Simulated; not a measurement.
**CH4Cl2Si: a spread of methods and bases**

Aim: run CH4Cl2Si under a spread of inputs, and see what each costs and gives.

Program: an electronic-structure code, Gaussian basis. Level of theory: the settings change from run to run. These are calculated values, not measurements.

## (1) The relaxed structure

The geometry comes from an earlier relaxation with PBE0-D4 in a triple-zeta def2 set; it is a stationary point, not always the lowest conformer.

SMILES `ClC[SiH2]Cl`, 8 atoms, charge 0, spin multiplicity 1.

Atoms are counted from 1 here; the program's logs count them from 0.

Bond lengths: Cl1–C2 1.787 Å, C2–Si3 1.873 Å, C2–H5 1.090 Å, C2–H6 1.090 Å, Si3–Cl4 2.058 Å, Si3–H7 1.479 Å, Si3–H8 1.479 Å. Angles: Cl1–C2–Si3 106.4°, Cl1–C2–H5 108.1°, Cl1–C2–H6 108.1°, Si3–C2–H5 112.5°, Si3–C2–H6 112.5°, H5–C2–H6 108.9°, C2–Si3–Cl4 108.5°, C2–Si3–H7 109.9°, C2–Si3–H8 109.9°, Cl4–Si3–H7 108.5°, Cl4–Si3–H8 108.5°, H7–Si3–H8 111.4°.

Coordinates:

```xyz
8

Cl   -1.6576    1.4973   -0.1537
C     0.0417    0.9484   -0.2081
Si    0.0167   -0.8853    0.1746
Cl    1.9508   -1.5882    0.1289
H     0.6064    1.5210    0.5273
H     0.4354    1.1626   -1.2014
H    -0.5328   -1.1095    1.5290
H    -0.7684   -1.6033   -0.8524
```

## (2) r2SCAN/cc-pVTZ-DK

Set apart from the defaults: charge +1, multiplicity 2, atoms shaken by 0.03 Å.

in.yaml reads:

```yaml
crystal:
  periodic: [false, false, false]
  atoms:
    - {symbol: Cl, position_ang: [-1.711172, 1.505217, -0.135942]}
    - {symbol: C, position_ang: [0.014590, 0.909454, -0.230959]}
    - {symbol: Si, position_ang: [0.063520, -0.902876, 0.170502]}
    - {symbol: Cl, position_ang: [1.974348, -1.606010, 0.169148]}
    - {symbol: H, position_ang: [0.567610, 1.498876, 0.501490]}
    - {symbol: H, position_ang: [0.475457, 1.144162, -1.198399]}
    - {symbol: H, position_ang: [-0.560301, -1.146700, 1.565198]}
    - {symbol: H, position_ang: [-0.815384, -1.648139, -0.860123]}
basis:
  gaussian: {orbitals: cc-pVTZ-DK}
total_charge: 1
magnetization: {spin_polarized: true, initial_magnetization: 1}
hamiltonian: {xc: {name: r2SCAN}}
output: {forces: true}
```

Started as:

```bash
$ dft run in.yaml --threads 2 --pin off --events-out ev --progress --plain --max-ram 4352MiB
```

Standard output:

```text
Functional definition: r2SCAN
  name "r2SCAN"
  cite "Furness, Kaplan, Ning, Perdew & Sun, J. Phys. Chem. Lett. 11, 8208 (2020) doi:10.1021/acs.jpclett.0c02405"
  cite "Furness, Kaplan, Ning, Perdew & Sun, J. Phys. Chem. Lett. 11, 9248 (2020) doi:10.1021/acs.jpclett.0c03077"
  parent r2scan
  parameter k0 = 0.174
  parameter k1 = 0.065
  parameter a1 = 4.9479
  exchange = r2scan_x(k0 = k0, k1 = k1, a1 = a1)
  correlation = r2scan_c
1230 factors; their error is unknown
mean field evaluation 1: about -34099.3392 eV, gradient 4.5e1 eV
mean field evaluation 2: about -34077.2922 eV, gradient 7.0e1 eV
mean field evaluation 4: about -34103.9883 eV, gradient 2.5e1 eV
mean field evaluation 8: about -34108.4460 eV, gradient 6.9e0 eV
mean field evaluation 16: about -34108.9466 eV, gradient 6.9e-1 eV
mean field evaluation 32: about -34108.8997 eV, gradient 1.3e-5 eV
mean field evaluation 64: about -34108.8845 eV, gradient 3.2e-1 eV
mean field -34108.89972777 eV, -1253.4789451530 hartree, gradient 7.2e-6 eV, S^2 0.754208; 8 other end points of the search recorded, 0 dependent functions left out
the calculation of the forces begins
reference -34108.89973980 eV, -1253.4789455952 hartree; 29, 28 occupied and 159, 160 virtual orbitals, 1230 factors
Total energy: -34108.89973980 eV, -1253.4789455952 hartree
Relativity: scalar
Atom 0 at    -1.711172     1.505217    -0.135942 Å, force     1.627910    -0.623101    -0.180799 eV/Å
Atom 1 at     0.014590     0.909454    -0.230959 Å, force    -0.763272     2.815197    -0.787287 eV/Å
Atom 2 at     0.063520    -0.902876     0.170502 Å, force    -1.509430    -2.635977     1.630368 eV/Å
Atom 3 at     1.974348    -1.606010     0.169148 Å, force     0.034155     0.242710    -0.201854 eV/Å
Atom 4 at     0.567610     1.498876     0.501490 Å, force    -0.051575    -0.324927     0.555507 eV/Å
Atom 5 at     0.475457     1.144162    -1.198399 Å, force    -0.589084    -0.282948    -0.212284 eV/Å
Atom 6 at    -0.560301    -1.146700     1.565198 Å, force     0.538540     0.314316    -1.016263 eV/Å
Atom 7 at    -0.815384    -1.648139    -0.860123 Å, force     0.712757     0.494732     0.212612 eV/Å
Dipole moment:    -0.088451     0.281084    -0.120654 e Å
```

Run time: 73 s. Hardware: 2 threads of Intel Xeon Platinum 8259CL at 2.50GHz, shared host; peak memory 0.65 GiB.

Largest force 3.447 eV/Å, ⟨S²⟩ 0.754.

## (3) r2SCAN/STO-3G

This run has a grid of angular degree 47, D3(BJ) with three-body dispersion, high accuracy.

in.yaml reads:

```yaml
crystal:
  periodic: [false, false, false]
  atoms:
    - {symbol: Cl, position_ang: [-1.657564, 1.497262, -0.153719]}
    - {symbol: C, position_ang: [0.041688, 0.948375, -0.208052]}
    - {symbol: Si, position_ang: [0.016682, -0.885307, 0.174600]}
    - {symbol: Cl, position_ang: [1.950836, -1.588185, 0.128936]}
    - {symbol: H, position_ang: [0.606421, 1.521046, 0.527330]}
    - {symbol: H, position_ang: [0.435376, 1.162637, -1.201413]}
    - {symbol: H, position_ang: [-0.532796, -1.109545, 1.528989]}
    - {symbol: H, position_ang: [-0.768443, -1.603283, -0.852370]}
basis:
  gaussian: {orbitals: STO-3G, final_grid: {core_spheres: 20, valence_spheres: 16, degree: 47}}
hamiltonian: {xc: {name: r2SCAN}, dispersion: d3bjatm}
accuracy: high
output: {forces: true}
```

Same command.

Standard output:

```text
Functional definition: r2SCAN
  name "r2SCAN"
  cite "Furness, Kaplan, Ning, Perdew & Sun, J. Phys. Chem. Lett. 11, 8208 (2020) doi:10.1021/acs.jpclett.0c02405"
  cite "Furness, Kaplan, Ning, Perdew & Sun, J. Phys. Chem. Lett. 11, 9248 (2020) doi:10.1021/acs.jpclett.0c03077"
  parent r2scan
  parameter k0 = 0.174
  parameter k1 = 0.065
  parameter a1 = 4.9479
  exchange = r2scan_x(k0 = k0, k1 = k1, a1 = a1)
  correlation = r2scan_c
713 factors; integrals over basis functions are off by at most 1.1e-8 eV
mean field evaluation 1: about -33646.4330 eV, gradient 2.3e1 eV
mean field evaluation 2: about -33646.4521 eV, gradient 2.3e1 eV
mean field evaluation 4: about -33648.4101 eV, gradient 6.8e-1 eV
mean field evaluation 8: about -33648.3579 eV, gradient 2.0e-3 eV
mean field evaluation 16: about -33648.3579 eV, gradient 1.4e-8 eV
mean field -33648.35792588 eV, -1236.5543461001 hartree, gradient 1.4e-8 eV, S^2 0.000000; 0 other end points of the search recorded, 0 dependent functions left out
the calculation of the forces begins
reference -33648.35792633 eV, -1236.5543461166 hartree; 29, 29 occupied and 7, 7 virtual orbitals, 713 factors
Total energy: -33648.41497956 eV, -1236.5564427839 hartree
Atom 0 at    -1.657564     1.497262    -0.153719 Å, force    -1.697112     0.716189     0.019430 eV/Å
Atom 1 at     0.041688     0.948375    -0.208052 Å, force     1.060276    -0.731401     0.046710 eV/Å
Atom 2 at     0.016682    -0.885307     0.174600 Å, force    -1.537902    -0.521492     0.260301 eV/Å
Atom 3 at     1.950836    -1.588185     0.128936 Å, force     1.008049    -0.371391    -0.022748 eV/Å
Atom 4 at     0.606421     1.521046     0.527330 Å, force     0.274382     0.276694     0.278105 eV/Å
Atom 5 at     0.435376     1.162637    -1.201413 Å, force     0.206196     0.133837    -0.410737 eV/Å
Atom 6 at    -0.532796    -1.109545     1.528989 Å, force     0.283289     0.123550    -0.689513 eV/Å
Atom 7 at    -0.768443    -1.603283    -0.852370 Å, force     0.402822     0.374014     0.518452 eV/Å
Dipole moment:    -0.092614     0.032280     0.002475 e Å
```

Wall time 4 s (2 threads of Intel Xeon Platinum 8259CL at 2.50GHz, shared host); peak memory 0.4 GiB.

Largest force 1.842 eV/Å, dipole 0.47 D.

## (4) rPW86-PBE/STO-3G

This run has D4 dispersion, high accuracy.

in.yaml, as its differences from that of step 3:

```diff
@@ -12,4 +12,4 @@
 basis:
-  gaussian: {orbitals: STO-3G, final_grid: {core_spheres: 20, valence_spheres: 16, degree: 47}}
-hamiltonian: {xc: {name: r2SCAN}, dispersion: d3bjatm}
+  gaussian: {orbitals: STO-3G}
+hamiltonian: {xc: {name: rPW86-PBE}, dispersion: d4}
 accuracy: high
```

Same command.

Standard output:

```text
Functional definition: rPW86-PBE
  name "rPW86-PBE"
  cite "Murray, Lee & Langreth, J. Chem. Theory Comput. 5, 2754 (2009) doi:10.1021/ct900365q"
  cite "Perdew, Burke & Ernzerhof, Phys. Rev. Lett. 77, 3865 (1996) doi:10.1103/PhysRevLett.77.3865"
  parent pbe
  exchange = rpw86_x
  correlation = pbe_c
713 factors; integrals over basis functions are off by at most 1.1e-8 eV
mean field evaluation 1: about -33676.0003 eV, gradient 2.5e1 eV
mean field evaluation 2: about -33675.2607 eV, gradient 2.9e1 eV
mean field evaluation 4: about -33678.3888 eV, gradient 1.2e0 eV
mean field evaluation 8: about -33678.3279 eV, gradient 3.0e-3 eV
mean field evaluation 16: about -33678.3279 eV, gradient 4.0e-8 eV
mean field -33678.32790391 eV, -1237.6557224782 hartree, gradient 4.0e-8 eV, S^2 0.000000; 0 other end points of the search recorded, 0 dependent functions left out
the calculation of the forces begins
reference -33678.32791285 eV, -1237.6557228067 hartree; 29, 29 occupied and 7, 7 virtual orbitals, 713 factors
Total energy: -33678.55365308 eV, -1237.6640186071 hartree
Atom 0 at    -1.657564     1.497262    -0.153719 Å, force    -2.012412     0.821596     0.028774 eV/Å
Atom 1 at     0.041688     0.948375    -0.208052 Å, force     1.051699    -0.720349     0.045266 eV/Å
Atom 2 at     0.016682    -0.885307     0.174600 Å, force    -1.494691    -0.513555     0.254379 eV/Å
Atom 3 at     1.950836    -1.588185     0.128936 Å, force     1.271377    -0.488907    -0.024441 eV/Å
Atom 4 at     0.606421     1.521046     0.527330 Å, force     0.435774     0.404665     0.449948 eV/Å
Atom 5 at     0.435376     1.162637    -1.201413 Å, force     0.327299     0.177386    -0.646092 eV/Å
Atom 6 at    -0.532796    -1.109545     1.528989 Å, force     0.170823     0.076491    -0.454651 eV/Å
Atom 7 at    -0.768443    -1.603283    -0.852370 Å, force     0.250132     0.242674     0.346817 eV/Å
Dipole moment:    -0.093647     0.036273     0.001749 e Å
```

Wall time 9.5 s (2 threads of Intel Xeon Platinum 8259CL at 2.50GHz, shared host); peak memory 0.4 GiB.

Largest force 2.174 eV/Å, dipole 0.48 D.

## (5) wB97X/def2-mTZVP

Options: charge +1, multiplicity 2, atoms shaken by 0.08 Å, density fitting with cc-pVTZ-jkfit, a point charge of 2.00 e beside it.

in.yaml reads:

```yaml
crystal:
  periodic: [false, false, false]
  atoms:
    - {symbol: Cl, position_ang: [-1.606315, 1.477816, -0.105956]}
    - {symbol: C, position_ang: [0.058118, 0.968899, -0.393646]}
    - {symbol: Si, position_ang: [0.094302, -0.909571, 0.327854]}
    - {symbol: Cl, position_ang: [1.953117, -1.561304, 0.064245]}
    - {symbol: H, position_ang: [0.662666, 1.496412, 0.515667]}
    - {symbol: H, position_ang: [0.461156, 1.239922, -1.172934]}
    - {symbol: H, position_ang: [-0.436043, -1.260137, 1.515014]}
    - {symbol: H, position_ang: [-0.554625, -1.539154, -0.940522]}
basis:
  gaussian: {orbitals: def2-mTZVP, fitting: {mean_field: cc-pVTZ-jkfit}, point_charges: [{charge: 2.00, position_ang: [4.605, 0.568, -0.348]}]}
total_charge: 1
magnetization: {spin_polarized: true, initial_magnetization: 1}
hamiltonian: {xc: {name: wB97X}}
output: {forces: true}
```

The command is unchanged.

Standard output:

```text
Functional definition: wB97X
  name "wB97X"
  cite "Chai & Head-Gordon, J. Chem. Phys. 128, 084106 (2008) doi:10.1063/1.2834918"
  cite "Becke, J. Chem. Phys. 107, 8554 (1997) doi:10.1063/1.475007"
  parameter omega = 0.3/bohr
  parameter cx = 0.157706
  parameter cx1 = 0.726479
  parameter cx2 = 1.04760
  parameter cx3 = -5.70635
  parameter cx4 = 13.2794
  parameter css1 = -4.33879
  parameter css2 = 18.2308
  parameter css3 = -31.7430
  parameter css4 = 17.2901
  parameter cos1 = 2.37031
  parameter cos2 = -11.3995
  parameter cos3 = 6.58405
  parameter cos4 = -3.78132
  # The coefficients of nought are those of the uniform gas.
  exchange = spin_sum(e_x_unif_sr(omega)*poly(b97_u_x, 1 - cx, cx1, cx2, cx3, cx4)) + cx*exact_x_sr(omega)
      + exact_x_lr(omega)
  correlation = spin_sum(e_c_pw_same_spin*poly(b97_u_same, 1, css1, css2, css3, css4))
      + integral(e_c_pw_opposite_spin*poly(b97_u_opposite, 1, cos1, cos2, cos3, cos4))
562 factors; integrals over basis functions are off by at most 1.8e-1 eV
562 factors; integrals over basis functions are off by at most 5.8e-7 eV
mean field evaluation 1: about -34006.0702 eV, gradient 2.7e1 eV
mean field evaluation 2: about -34007.1314 eV, gradient 2.3e1 eV
mean field evaluation 4: about -34009.6018 eV, gradient 1.1e0 eV
mean field evaluation 8: about -34009.6194 eV, gradient 1.1e-1 eV
mean field evaluation 16: about -34009.6213 eV, gradient 8.3e-3 eV
mean field -34009.62127480 eV, -1249.8305292996 hartree, gradient 4.1e-5 eV, S^2 0.754540; 2 other end points of the search recorded, 0 dependent functions left out
the calculation of the forces begins
reference -34009.62124349 eV, -1249.8305281491 hartree; 29, 28 occupied and 68, 69 virtual orbitals, 562 factors
Total energy: -34009.62124349 eV, -1249.8305281491 hartree
Atom 0 at    -1.606315     1.477816    -0.105956 Å, force     1.282397    -0.231017    -0.737929 eV/Å
Atom 1 at     0.058118     0.968899    -0.393646 Å, force    -4.215430    -0.326941    12.135252 eV/Å
Atom 2 at     0.094302    -0.909571     0.327854 Å, force    -1.436849    -0.804396    -5.153608 eV/Å
Atom 3 at     1.953117    -1.561304     0.064245 Å, force     2.478856     0.245396     0.103476 eV/Å
Atom 4 at     0.662666     1.496412     0.515667 Å, force    -1.273661    -1.216793    -1.586085 eV/Å
Atom 5 at     0.461156     1.239922    -1.172934 Å, force     3.491669     2.205652    -8.917848 eV/Å
Atom 6 at    -0.436043    -1.260137     1.515014 Å, force    -1.076651    -0.073534     2.970634 eV/Å
Atom 7 at    -0.554625    -1.539154    -0.940522 Å, force     0.232079     0.574159     1.197762 eV/Å
Dipole moment:    -1.265186     0.665692     0.156386 e Å
```

Wall time 18 s (2 threads of Intel Xeon Platinum 8259CL at 2.50GHz, shared host); peak memory 0.42 GiB.

Largest force 12.851 eV/Å, ⟨S²⟩ 0.755.

## (6) HSE06/def2-SVPD

This run has a point charge of 1.00 e beside it, D3(BJ) dispersion.

in.yaml reads:

```yaml
crystal:
  periodic: [false, false, false]
  atoms:
    - {symbol: Cl, position_ang: [-1.657564, 1.497262, -0.153719]}
    - {symbol: C, position_ang: [0.041688, 0.948375, -0.208052]}
    - {symbol: Si, position_ang: [0.016682, -0.885307, 0.174600]}
    - {symbol: Cl, position_ang: [1.950836, -1.588185, 0.128936]}
    - {symbol: H, position_ang: [0.606421, 1.521046, 0.527330]}
    - {symbol: H, position_ang: [0.435376, 1.162637, -1.201413]}
    - {symbol: H, position_ang: [-0.532796, -1.109545, 1.528989]}
    - {symbol: H, position_ang: [-0.768443, -1.603283, -0.852370]}
basis:
  gaussian: {orbitals: def2-SVPD, point_charges: [{charge: 1.00, position_ang: [5.843, -0.625, -0.735]}]}
hamiltonian: {xc: {name: HSE06}, dispersion: d3bj}
output: {forces: true}
```

Same command.

Standard output:

```text
Functional definition: HSE06
  name "HSE06"
  cite "Heyd, Scuseria & Ernzerhof, J. Chem. Phys. 118, 8207 (2003) doi:10.1063/1.1564060"
  cite "Krukau, Vydrov, Izmaylov & Scuseria, J. Chem. Phys. 125, 224106 (2006) doi:10.1063/1.2404663"
  cite "Heyd & Scuseria, J. Chem. Phys. 120, 7274 (2004) doi:10.1063/1.1668634"
  cite "Ernzerhof & Perdew, J. Chem. Phys. 109, 3313 (1998) doi:10.1063/1.476928"
  cite "Perdew, Burke & Ernzerhof, Phys. Rev. Lett. 77, 3865 (1996) doi:10.1103/PhysRevLett.77.3865"
  parent pbe
  parameter a = 0.25
  parameter omega = 0.11/bohr
  # The whole range is PBE's own exchange, as in plane waves. The composition of these papers is wPBEh.
  exchange = pbe_x - a*pbe_x_sr(omega) + a*exact_x_sr(omega)
  correlation = pbe_c
1238 factors; integrals over basis functions are off by at most 1.2e-3 eV
143 factors; integrals over basis functions are off by at most 8.1e-7 eV
mean field evaluation 1: about -33999.7258 eV, gradient 3.4e1 eV
mean field evaluation 2: about -33997.5372 eV, gradient 4.3e1 eV
mean field evaluation 4: about -34002.4727 eV, gradient 1.4e0 eV
mean field evaluation 8: about -34002.4953 eV, gradient 1.7e-2 eV
mean field -34002.49532411 eV, -1249.5686554419 hartree, gradient 8.4e-5 eV, S^2 0.000000; 0 other end points of the search recorded, 0 dependent functions left out
the calculation of the forces begins
reference -34002.49537924 eV, -1249.5686574678 hartree; 29, 29 occupied and 101, 101 virtual orbitals, 1238 factors
Total energy: -34002.64467071 eV, -1249.5741438281 hartree
Atom 0 at    -1.657564     1.497262    -0.153719 Å, force    -0.043183    -0.035040     0.009881 eV/Å
Atom 1 at     0.041688     0.948375    -0.208052 Å, force    -0.099729    -0.053866     0.022206 eV/Å
Atom 2 at     0.016682    -0.885307     0.174600 Å, force    -1.212637     0.367060     0.047128 eV/Å
Atom 3 at     1.950836    -1.588185     0.128936 Å, force     1.065684    -0.326354    -0.045225 eV/Å
Atom 4 at     0.606421     1.521046     0.527330 Å, force     0.150859     0.178517     0.213974 eV/Å
Atom 5 at     0.435376     1.162637    -1.201413 Å, force     0.099162     0.076525    -0.291706 eV/Å
Atom 6 at    -0.532796    -1.109545     1.528989 Å, force     0.092909    -0.061615     0.110367 eV/Å
Atom 7 at    -0.768443    -1.603283    -0.852370 Å, force     0.069074    -0.102540    -0.095996 eV/Å
Dipole moment:    -0.305256     0.130638     0.017975 e Å
```

Run time: 6.5 s. Hardware: 2 threads of Intel Xeon Platinum 8259CL at 2.50GHz, shared host; peak memory 0.4 GiB.

Largest force 1.268 eV/Å, dipole 1.60 D.

## (7) r2SCANh/ANO-RCC-VTZP

Options: a point charge of 1.00 e beside it, D3(BJ) with three-body dispersion.

in.yaml, as its differences from that of step 6:

```diff
@@ -12,4 +12,3 @@
 basis:
-  gaussian: {orbitals: def2-SVPD, point_charges: [{charge: 1.00, position_ang: [5.843, -0.625, -0.735]}]}
-hamiltonian: {xc: {name: HSE06}, dispersion: d3bj}
-output: {forces: true}
+  gaussian: {orbitals: ANO-RCC-VTZP, point_charges: [{charge: 1.00, position_ang: [6.514, 0.971, 0.090]}]}
+hamiltonian: {xc: {name: r2SCANh}, dispersion: d3bjatm}
```

The command is unchanged.

Standard output:

```text
Functional definition: r2SCANh
  name "r2SCANh"
  cite "Bursch, Neugebauer, Ehlert & Grimme, J. Chem. Phys. 156, 134105 (2022) doi:10.1063/5.0086040"
  cite "Furness, Kaplan, Ning, Perdew & Sun, J. Phys. Chem. Lett. 11, 8208 (2020) doi:10.1021/acs.jpclett.0c02405"
  cite "Furness, Kaplan, Ning, Perdew & Sun, J. Phys. Chem. Lett. 11, 9248 (2020) doi:10.1021/acs.jpclett.0c03077"
  parent r2scan
  parameter a = 0.1
  parameter k0 = 0.174
  parameter k1 = 0.065
  parameter a1 = 4.9479
  exchange = (1 - a)*r2scan_x(k0 = k0, k1 = k1, a1 = a1) + a*exact_x
  correlation = r2scan_c
1446 factors; their error is unknown
mean field evaluation 1: about -34115.1398 eV, gradient 4.4e1 eV
mean field evaluation 2: about -34110.3862 eV, gradient 5.8e1 eV
mean field evaluation 4: about -34119.5662 eV, gradient 1.9e0 eV
mean field evaluation 8: about -34119.5747 eV, gradient 3.3e-2 eV
mean field evaluation 16: about -34119.6175 eV, gradient 5.3e-5 eV
mean field -34119.61745256 eV, -1253.8728142744 hartree, gradient 5.3e-5 eV, S^2 0.000000; 0 other end points of the search recorded, 0 dependent functions left out
reference -34119.61747118 eV, -1253.8728149585 hartree; 29, 29 occupied and 159, 159 virtual orbitals, 1446 factors
Total energy: -34119.67871858 eV, -1253.8750657589 hartree
Relativity: scalar
```

It took 17 s on 2 threads of Intel Xeon Platinum 8259CL at 2.50GHz, shared host; peak memory 0.48 GiB.

## (8) r2SCAN50/def2-SVPD

Options: D3(BJ) with three-body dispersion.

in.yaml, as its differences from that of step 7:

```diff
@@ -12,3 +12,3 @@
 basis:
-  gaussian: {orbitals: ANO-RCC-VTZP, point_charges: [{charge: 1.00, position_ang: [6.514, 0.971, 0.090]}]}
-hamiltonian: {xc: {name: r2SCANh}, dispersion: d3bjatm}
+  gaussian: {orbitals: def2-SVPD}
+hamiltonian: {xc: {name: r2SCAN50}, dispersion: d3bjatm}
```

Launched as before.

Standard output:

```text
Functional definition: r2SCAN50
  name "r2SCAN50"
  cite "Bursch, Neugebauer, Ehlert & Grimme, J. Chem. Phys. 156, 134105 (2022) doi:10.1063/5.0086040"
  cite "Furness, Kaplan, Ning, Perdew & Sun, J. Phys. Chem. Lett. 11, 8208 (2020) doi:10.1021/acs.jpclett.0c02405"
  cite "Furness, Kaplan, Ning, Perdew & Sun, J. Phys. Chem. Lett. 11, 9248 (2020) doi:10.1021/acs.jpclett.0c03077"
  parent r2scan
  parameter a = 0.5
  parameter k0 = 0.174
  parameter k1 = 0.065
  parameter a1 = 4.9479
  exchange = (1 - a)*r2scan_x(k0 = k0, k1 = k1, a1 = a1) + a*exact_x
  correlation = r2scan_c
1293 factors; their error is unknown
mean field evaluation 1: about -34010.8789 eV, gradient 2.0e1 eV
mean field evaluation 2: about -34011.3370 eV, gradient 1.5e1 eV
mean field evaluation 4: about -34011.8751 eV, gradient 6.7e-1 eV
mean field evaluation 8: about -34012.3517 eV, gradient 2.0e-1 eV
mean field -34012.35175494 eV, -1249.9308725939 hartree, gradient 6.7e-5 eV, S^2 0.000000; 0 other end points of the search recorded, 0 dependent functions left out
reference -34012.35176622 eV, -1249.9308730085 hartree; 29, 29 occupied and 101, 101 virtual orbitals, 1293 factors
Total energy: -34012.42828292 eV, -1249.9336849455 hartree
```

Wall time 6.5 s (2 threads of Intel Xeon Platinum 8259CL at 2.50GHz, shared host); peak memory 0.4 GiB.

(Part 1 of 2 ends here.)
